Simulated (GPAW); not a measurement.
# AlCo2Si2 (P-3m1) in GPAW: reference runs

How does AlCo2Si2 come out in PBEsol? The cell is run as given.

All numbers are computed with GPAW 26.7.0; they aren't measurements. Logs are shortened: lines on timing, memory, paths and dates and some standing lists are left out, and cuts for length are marked. The log counts tension as positive stress, the text compression.

## Step 1: The structure

The structure is trigonal, space group P-3m1 (No. 164). Conventional cell: a = 3.889 Å, b = 3.889 Å, c = 4.588 Å, α = 90.00°, β = 90.00°, γ = 120.00°. Co (site symmetry 3m) is surrounded by 5 Si at 2.25 to 2.40 Å and 3 Al at 2.37 Å. Si (site symmetry 3m) has 5 Co at 2.25 to 2.40 Å as nearest neighbours. Al (site symmetry -3m) has 6 Co at 2.37 Å as nearest neighbours.

The cell comes from a database or a generator and needn't be the stable form of this composition.

## Step 2: Single point, PBEsol, collinear spin, ferromagnetic start

run.py

```python
from ase import Atoms
from ase.dft.bandgap import bandgap
from ase.io import write
from ase.units import Bohr, GPa
from gpaw import GPAW, PW, setup_paths
from gpaw.elf import elf_from_dft_calculation

setup_paths.insert(0, '.')

atoms = Atoms(['Co', 'Co', 'Si', 'Si', 'Al'],
              cell=[[3.8893973413, 0.0, 0.0],
                    [-1.9446986706, 3.3683169029, 0.0],
                    [0.0, 0.0, 4.58775416]],
              scaled_positions=[[0.3333333333, 0.6666666667, 0.83789294],
                                [0.6666666667, 0.3333333333, 0.16210706],
                                [0.6666666667, 0.3333333333, 0.65192948],
                                [0.3333333333, 0.6666666667, 0.34807052],
                                [0.0, 0.0, 0.0]],
              pbc=True)
atoms.set_initial_magnetic_moments([2.0, 2.0, 0.0, 0.0, 0.0])

calc = GPAW(mode=PW(600),
            xc='PBEsol',
            kpts={'size': (8, 8, 6), 'gamma': True},
            occupations={'name': 'fermi-dirac', 'width': 0.05},
            nbands=31,
            convergence={'density': 1e-05, 'energy': 1e-05},
            maxiter=150,
            txt='gpaw.txt')
atoms.calc = calc
energy = atoms.get_potential_energy()
forces = atoms.get_forces()
stress = atoms.get_stress()
calc.write('gs.gpw')
write('result.traj', atoms)
print(f'Energy: {energy:.6f} eV')
print('Forces (eV/A):')
print(forces.round(4))
print('Stress (GPa):', (stress / GPa).round(3))
print('Moments:', calc.get_magnetic_moments().round(3))
print('Fermi level:', round(calc.get_fermi_level(), 4), 'eV')
print(f'Gap: {bandgap(calc)[0]:.4f} eV, direct: {bandgap(calc, direct=True)[0]:.4f} eV')

# fields on the real-space grid
write('density.cube', atoms, data=calc.get_pseudo_density() * Bohr**3)
write('potential.cube', atoms, data=calc.get_electrostatic_potential())
write('spin.cube', atoms, data=(calc.get_pseudo_density(spin=0) - calc.get_pseudo_density(spin=1)) * Bohr**3)
write('elf.cube', atoms, data=elf_from_dft_calculation(calc).data)
```

Potentials or basis: PAW data sets generated in the run's folder for this functional, pw.

Command:

```console
$ gpaw-setup -f PBEsol Al Co Si
$ OMP_NUM_THREADS=1 python run.py
```

gpaw.txt:

```text
__  _  _
 | _ |_)|_||  |
 |__||  | ||/\| - 26.7.0

Input parameters:
  mode=PW(ecut=600.0),
  convergence={'density': 1e-05, 'energy': 1e-05},
  kpts=MonkhorstPack(size=(8, 8, 6), gamma=True),
  maxiter=150,
  nbands=31,
  occupations=Occupations(name='fermi-dirac', width=0.05),
  xc=XC(name='PBEsol')

Diagonalizing LCAO Hamiltonian
Converting LCAO to pw mode

         Co

             Si
         Si

             Co
       Al

Atoms  # Å, Bohr magnetons
|   | symbol |         x |        y |        z |    initial magnetic moments |
|---|--------|-----------|----------|----------|-----------------------------|
| 0 |     Co | -0.000000 | 2.245545 | 3.844047 | ( 0.0000,  0.0000,  2.0000) |
| 1 |     Co |  1.944699 | 1.122772 | 0.743707 | ( 0.0000,  0.0000,  2.0000) |
| 2 |     Si |  1.944699 | 1.122772 | 2.990892 | ( 0.0000,  0.0000,  0.0000) |
| 3 |     Si | -0.000000 | 2.245545 | 1.596862 | ( 0.0000,  0.0000,  0.0000) |
| 4 |     Al |  0.000000 | 0.000000 | 0.000000 | ( 0.0000,  0.0000,  0.0000) |

Unit cell  # Å
| periodic |         x |        y |        z |  lengths |     angles |
|----------|-----------|----------|----------|----------|------------|
|      yes |  3.889397 | 0.000000 | 0.000000 | 3.889397 |  90.000000 |
|      yes | -1.944699 | 3.368317 | 0.000000 | 3.889397 |  90.000000 |
|      yes |  0.000000 | 0.000000 | 4.587754 | 4.587754 | 120.000000 |

Number of symmetries: 12
Symmetry operations  # r_c * U_cc + t_c -> r_c
|    | kind |            matrix            |
|----|------|------------------------------|
|  0 |  σ   |  1, 1, 0,  0,-1, 0,  0, 0, 1 |
|  1 |  S6  |  1, 1, 0, -1, 0, 0,  0, 0,-1 |
|  2 |  E   |  1, 0, 0,  0, 1, 0,  0, 0, 1 |
|  3 |  C2  |  1, 0, 0, -1,-1, 0,  0, 0,-1 |
|  4 |  C2  |  0, 1, 0,  1, 0, 0,  0, 0,-1 |
|  5 |  C3  |  0, 1, 0, -1,-1, 0,  0, 0, 1 |
|  6 |  S6  |  0,-1, 0,  1, 1, 0,  0, 0,-1 |
|  7 |  σ   |  0,-1, 0, -1, 0, 0,  0, 0, 1 |
|  8 |  σ   | -1, 0, 0,  1, 1, 0,  0, 0, 1 |
|  9 |  i   | -1, 0, 0,  0,-1, 0,  0, 0,-1 |
| 10 |  C3  | -1,-1, 0,  1, 0, 0,  0, 0, 1 |
| 11 |  C2  | -1,-1, 0,  0, 1, 0,  0, 0,-1 |

BZ-sampling:
  Number of BZ points: 384
  Number of IBZ points: 50

  Monkhorst-Pack size: [8, 8, 6]
  Monkhorst-Pack shift: [0.0625, 0.0625, 0.08333333333333333]

K-points  # in reciprocal-cell coordinates
|     |                                coordinates |     weight |
|-----|--------------------------------------------|------------|
|   0 | (  0.00000000,   0.00000000,   0.00000000) | 0.00260417 |
|   1 | (  0.00000000,   0.00000000,   0.16666667) | 0.00520833 |
|   2 | (  0.00000000,   0.00000000,   0.33333333) | 0.00520833 |
|   3 | (  0.00000000,   0.00000000,   0.50000000) | 0.00260417 |
|   4 | (  0.12500000,   0.00000000,  -0.33333333) | 0.01562500 |
|   5 | (  0.12500000,   0.00000000,  -0.16666667) | 0.01562500 |
|   6 | (  0.12500000,   0.00000000,   0.00000000) | 0.01562500 |
|   7 | (  0.12500000,   0.00000000,   0.16666667) | 0.01562500 |
|   8 | (  0.12500000,   0.00000000,   0.33333333) | 0.01562500 |
|   9 | (  0.12500000,   0.00000000,   0.50000000) | 0.01562500 |
| ... |                                            |            |
|  49 | (  0.50000000,   0.50000000,   0.50000000) | 0.00781250 |

Plane wave coefficients: 2028
Cutoff: 600.0 eV

Spin-components: 2 (collinear spins)
Bands:           31
Projectors:      27
Spin-degeneracy: 1
Datatype:        complex128

Parallelization:
  kpt:    1
  domain: 1
  band:   1

Density:
  Valence electrons: 29.0
  Components: 2
  Grid points: [24 24 27]
  Charge: 0.0  # |e|

Potential:
  Grid points: [24 24 27]

species:
  Co:
    name:    Cobalt
    Z:       27.0
    valence: 9
    core:    18
    charge:  0.0  # [|e|]
    compensation charges:
      type: gauss
      rc: 0.32  # [Å]
      lmax: 2
    cutoffs:
      filter: 1.87  # [Å]
      core: 2.55  # [Å]
    projectors
    | kind |    occ | energy [eV] | rcut [Å] |
    |------|--------|-------------|----------|
    |   4s |  2.000 |      -5.488 |    1.005 |
    |   4p |  0.000 |      -1.248 |    1.058 |
    |   3d |  7.000 |      -8.230 |    1.005 |
    |    s |        |      21.723 |    1.005 |
    |    p |        |      25.963 |    1.058 |
    |    d |        |      18.981 |    1.005 |

    Using partial waves for Co as LCAO basis

  Si:
    name:    Silicon
    Z:       14.0
    valence: 4
    core:    10
    charge:  0.0  # [|e|]
    compensation charges:
      type: gauss
      rc: 0.33  # [Å]
      lmax: 2
    cutoffs:
      filter: 1.86  # [Å]
      core: 2.06  # [Å]
    projectors
    | kind |    occ | energy [eV] | rcut [Å] |
    |------|--------|-------------|----------|
    |   3s |  2.000 |     -10.768 |    1.058 |
    |   3p |  2.000 |      -4.057 |    1.058 |
    |    s |        |      16.444 |    1.058 |
    |    p |        |      23.155 |    1.058 |
    |    d |        |       0.000 |    1.058 |

    Using partial waves for Si as LCAO basis

  Al:
    name:    Aluminium
    Z:       13.0
    valence: 3
    core:    10
    charge:  0.0  # [|e|]
    compensation charges:
      type: gauss
      rc: 0.34  # [Å]
      lmax: 2
    cutoffs:
      filter: 1.91  # [Å]
      core: 2.36  # [Å]
    projectors
    | kind |    occ | energy [eV] | rcut [Å] |
    |------|--------|-------------|----------|
    |   3s |  2.000 |      -7.715 |    1.085 |
    |   3p |  1.000 |      -2.689 |    1.085 |
    |    s |        |      19.497 |    1.085 |
    |    p |        |      24.522 |    1.085 |
    |    d |        |       0.000 |    1.085 |

    Using partial waves for Al as LCAO basis

Reference energy: -98071.242131  # eV

eigensolver:
  PPCG
  Converge bands: occupied
  niter=2

density mixing:
  MSR1-Mixer
  Pratt-step length: 0.05
  Maximum mixing coefficient: 0.75
  Old densities: 10
  SVD Regularization: 0.005
  Good broyden scale: 1.0
  Trust region scale: 1.0
  Backstep threshold: 4.0
  History deletion threshold: 6.0
  Fourier metric: weight=20.0, sigma=0.015

occupation numbers:
  Fermi-Dirac:
    width: 0.0500  # eV

poisson solver:
  ecut: 4800.0  # eV

xc functional:
  name: PBEsol with 2 nearest neighbor stencil

convergence criteria:
- Maximum integral of absolute [dens]ity change: 1e-05 electrons / valence electron
- Maximum [total energy] change in last 3 cyles: 1e-05 eV / valence electron
- Maximum integral of absolute [eigenst]ate change: 4e-08 eV^2 / valence electron
maximum number of iterations: 150

SCF iterations
|iter     | |      energy | eigst |  dens |  magmom |
|---------|-|-------------|-------|-------|---------|
|iter:   1| |  -36.821250 | +0.64 |       |  +4.0101|
|iter:   2| |  -36.252486 | -1.60 | -0.63 |  +3.8457|
|iter:   3| |  -36.076442 | -2.12 | -0.69 |  +2.6824|
|iter:   4| |  -36.354676 | -2.08 | -0.92 |  +1.0672|
|iter:   5| |  -36.488869 | -2.56 | -1.37 |  +0.0967|
|iter:   6| |  -36.503180 | -3.20 | -1.69 |  -0.1615|
|iter:   7| |  -36.504498 | -4.21 | -2.08 |  -0.0631|
|iter:   8| |  -36.504972 | -4.77 | -2.44 |  -0.0192|
|iter:   9| |  -36.505035 | -5.53 | -2.87 |  -0.0055|
|iter:  10| |  -36.505037c| -7.20 | -3.64 |  -0.0018|
|iter:  11| |  -36.505038c| -7.52c| -4.04 |  -0.0002|
|iter:  12| |  -36.505038c| -8.24c| -4.72 |  -0.0000|
|iter:  13| |  -36.505038c| -8.82c| -5.16c|  +0.0000|

Converged in 13 steps
Energy contributions relative to reference atoms: (reference = -98071.242131)

Energy contributions:
  Kinetic:          43.765148
  Coulomb:         -31.538811
  Zero:             -0.118235
  External:          0.000000
  Xc:              -48.608374
  Entropy:          -0.009532
  Spinorbit:         0.000000
  ----------------------------
  Free energy:     -36.509804
  Extrapolated:    -36.505038

dipole moment: (-3.326367, -5.761437, -7.847259)  # |e|*Ang

Total magnetic moment: (0.000000, 0.000000, 0.000018)

Local magnetic moments
|        x |        y |         z |
|----------|----------|-----------|
| 0.000000 | 0.000000 |  0.000000 |  # Co   0
| 0.000000 | 0.000000 |  0.000000 |  # Co   1
| 0.000000 | 0.000000 |  0.000007 |  # Si   2
| 0.000000 | 0.000000 |  0.000007 |  # Si   3
| 0.000000 | 0.000000 | -0.000003 |  # Al   4

Fermi level: 10.132
Eigenvalues  # (at kpt = [0.000, 0.000, 0.000])
| band index |      eig [eV] | occ [0-1] |      eig [eV] | occ [0-1] |
|------------|---------------|-----------|---------------|-----------|
|          0 |        -2.699 |     1.000 |        -2.699 |     1.000 |
|        ... |               |           |               |           |
|          5 |         6.853 |     1.000 |         6.853 |     1.000 |
|          6 |         6.853 |     1.000 |         6.853 |     1.000 |
|          7 |         7.561 |     1.000 |         7.561 |     1.000 |
|          8 |         7.561 |     1.000 |         7.561 |     1.000 |
|          9 |         8.516 |     1.000 |         8.516 |     1.000 |
|         10 |         8.919 |     1.000 |         8.919 |     1.000 |
[... 8 lines left out ...]
|         19 |        15.730 |     0.000 |        15.730 |     0.000 |
|         20 |        15.751 |     0.000 |        15.751 |     0.000 |
|        ... |               |           |               |           |
|         30 |        24.808 |     0.000 |        24.808 |     0.000 |

No gap
No difference between direct/indirect transitions

Forces  # eV/Ang
|        x |        y |        z |
|----------|----------|----------|
|  0.00000 | -0.00000 |  0.04313 |  # Co   0
| -0.00000 | -0.00000 | -0.04313 |  # Co   1
|  0.00000 |  0.00000 |  0.00409 |  # Si   2
| -0.00000 |  0.00000 | -0.00409 |  # Si   3
| -0.00000 | -0.00000 |  0.00000 |  # Al   4

Stress tensor  # eV/Ang^3
|         x |         y |         z |
|-----------|-----------|-----------|
| -0.007469 |  0.000000 |  0.000000 |
|  0.000000 | -0.007469 | -0.000000 |
|  0.000000 | -0.000000 | -0.008605 |

# Writing to gs.gpw (mode='')
```

Run time: 2.4 min. Hardware: 1 thread of Arm Neoverse V2, shared host; peak memory 0.29 GiB.

What came out:

```yaml
Free_energy: -36.5098 eV
Pressure: 1.3 GPa
Largest_force: 0.043 eV/Å
Band_gap_on_the_k_mesh: none (metal or under the smearing width)
Net_moment: 0.00 μB per cell
```

Forces in eV/Å, atoms in the order of the input:
```
Co   0.000  0.000  0.043
Co   0.000  0.000 -0.043
Si   0.000  0.000  0.004
Si   0.000  0.000 -0.004
Al   0.000  0.000  0.000
```

Levels at points of the mesh, in eV from the Fermi level:
Spin up:
| k point | band 11 | band 12 | band 13 | band 14 | band 15 | band 16 | band 17 | band 18 | band 19 | band 20 |
| --- | --- | --- | --- | --- | --- | --- | --- | --- | --- | --- |
| (0.00, 0.00, 0.00) | -1.21 | -1.21 | -1.13 | 0.69 | 0.69 | 2.94 | 3.22 | 3.22 | 3.77 | 5.60 |
| (0.00, 0.00, 0.50) | -1.34 | -1.34 | 1.35 | 1.75 | 1.75 | 2.71 | 2.71 | 3.52 | 3.52 | 3.55 |
| (0.50, 0.50, 0.00) | -1.96 | -1.48 | -1.44 | -1.23 | -0.92 | 1.60 | 1.82 | 2.79 | 3.49 | 5.59 |
| (0.50, 0.50, 0.50) | -1.70 | -1.40 | -1.23 | -0.54 | -0.54 | 1.26 | 1.57 | 3.59 | 6.40 | 6.81 |
Spin down:
```
           k point  band 13  band 14  band 15  band 16  band 17  band 18
(0.00, 0.00, 0.00)    -1.13     0.69     0.69     2.94     3.22     3.22
(0.00, 0.00, 0.50)     1.35     1.75     1.75     2.71     2.71     3.52
(0.50, 0.50, 0.00)    -1.44    -1.23    -0.92     1.60     1.82     2.79
(0.50, 0.50, 0.50)    -1.23    -0.54    -0.54     1.26     1.57     3.59
```

Caveat: the starting moments collapsed, and a magnetic state may lie lower.
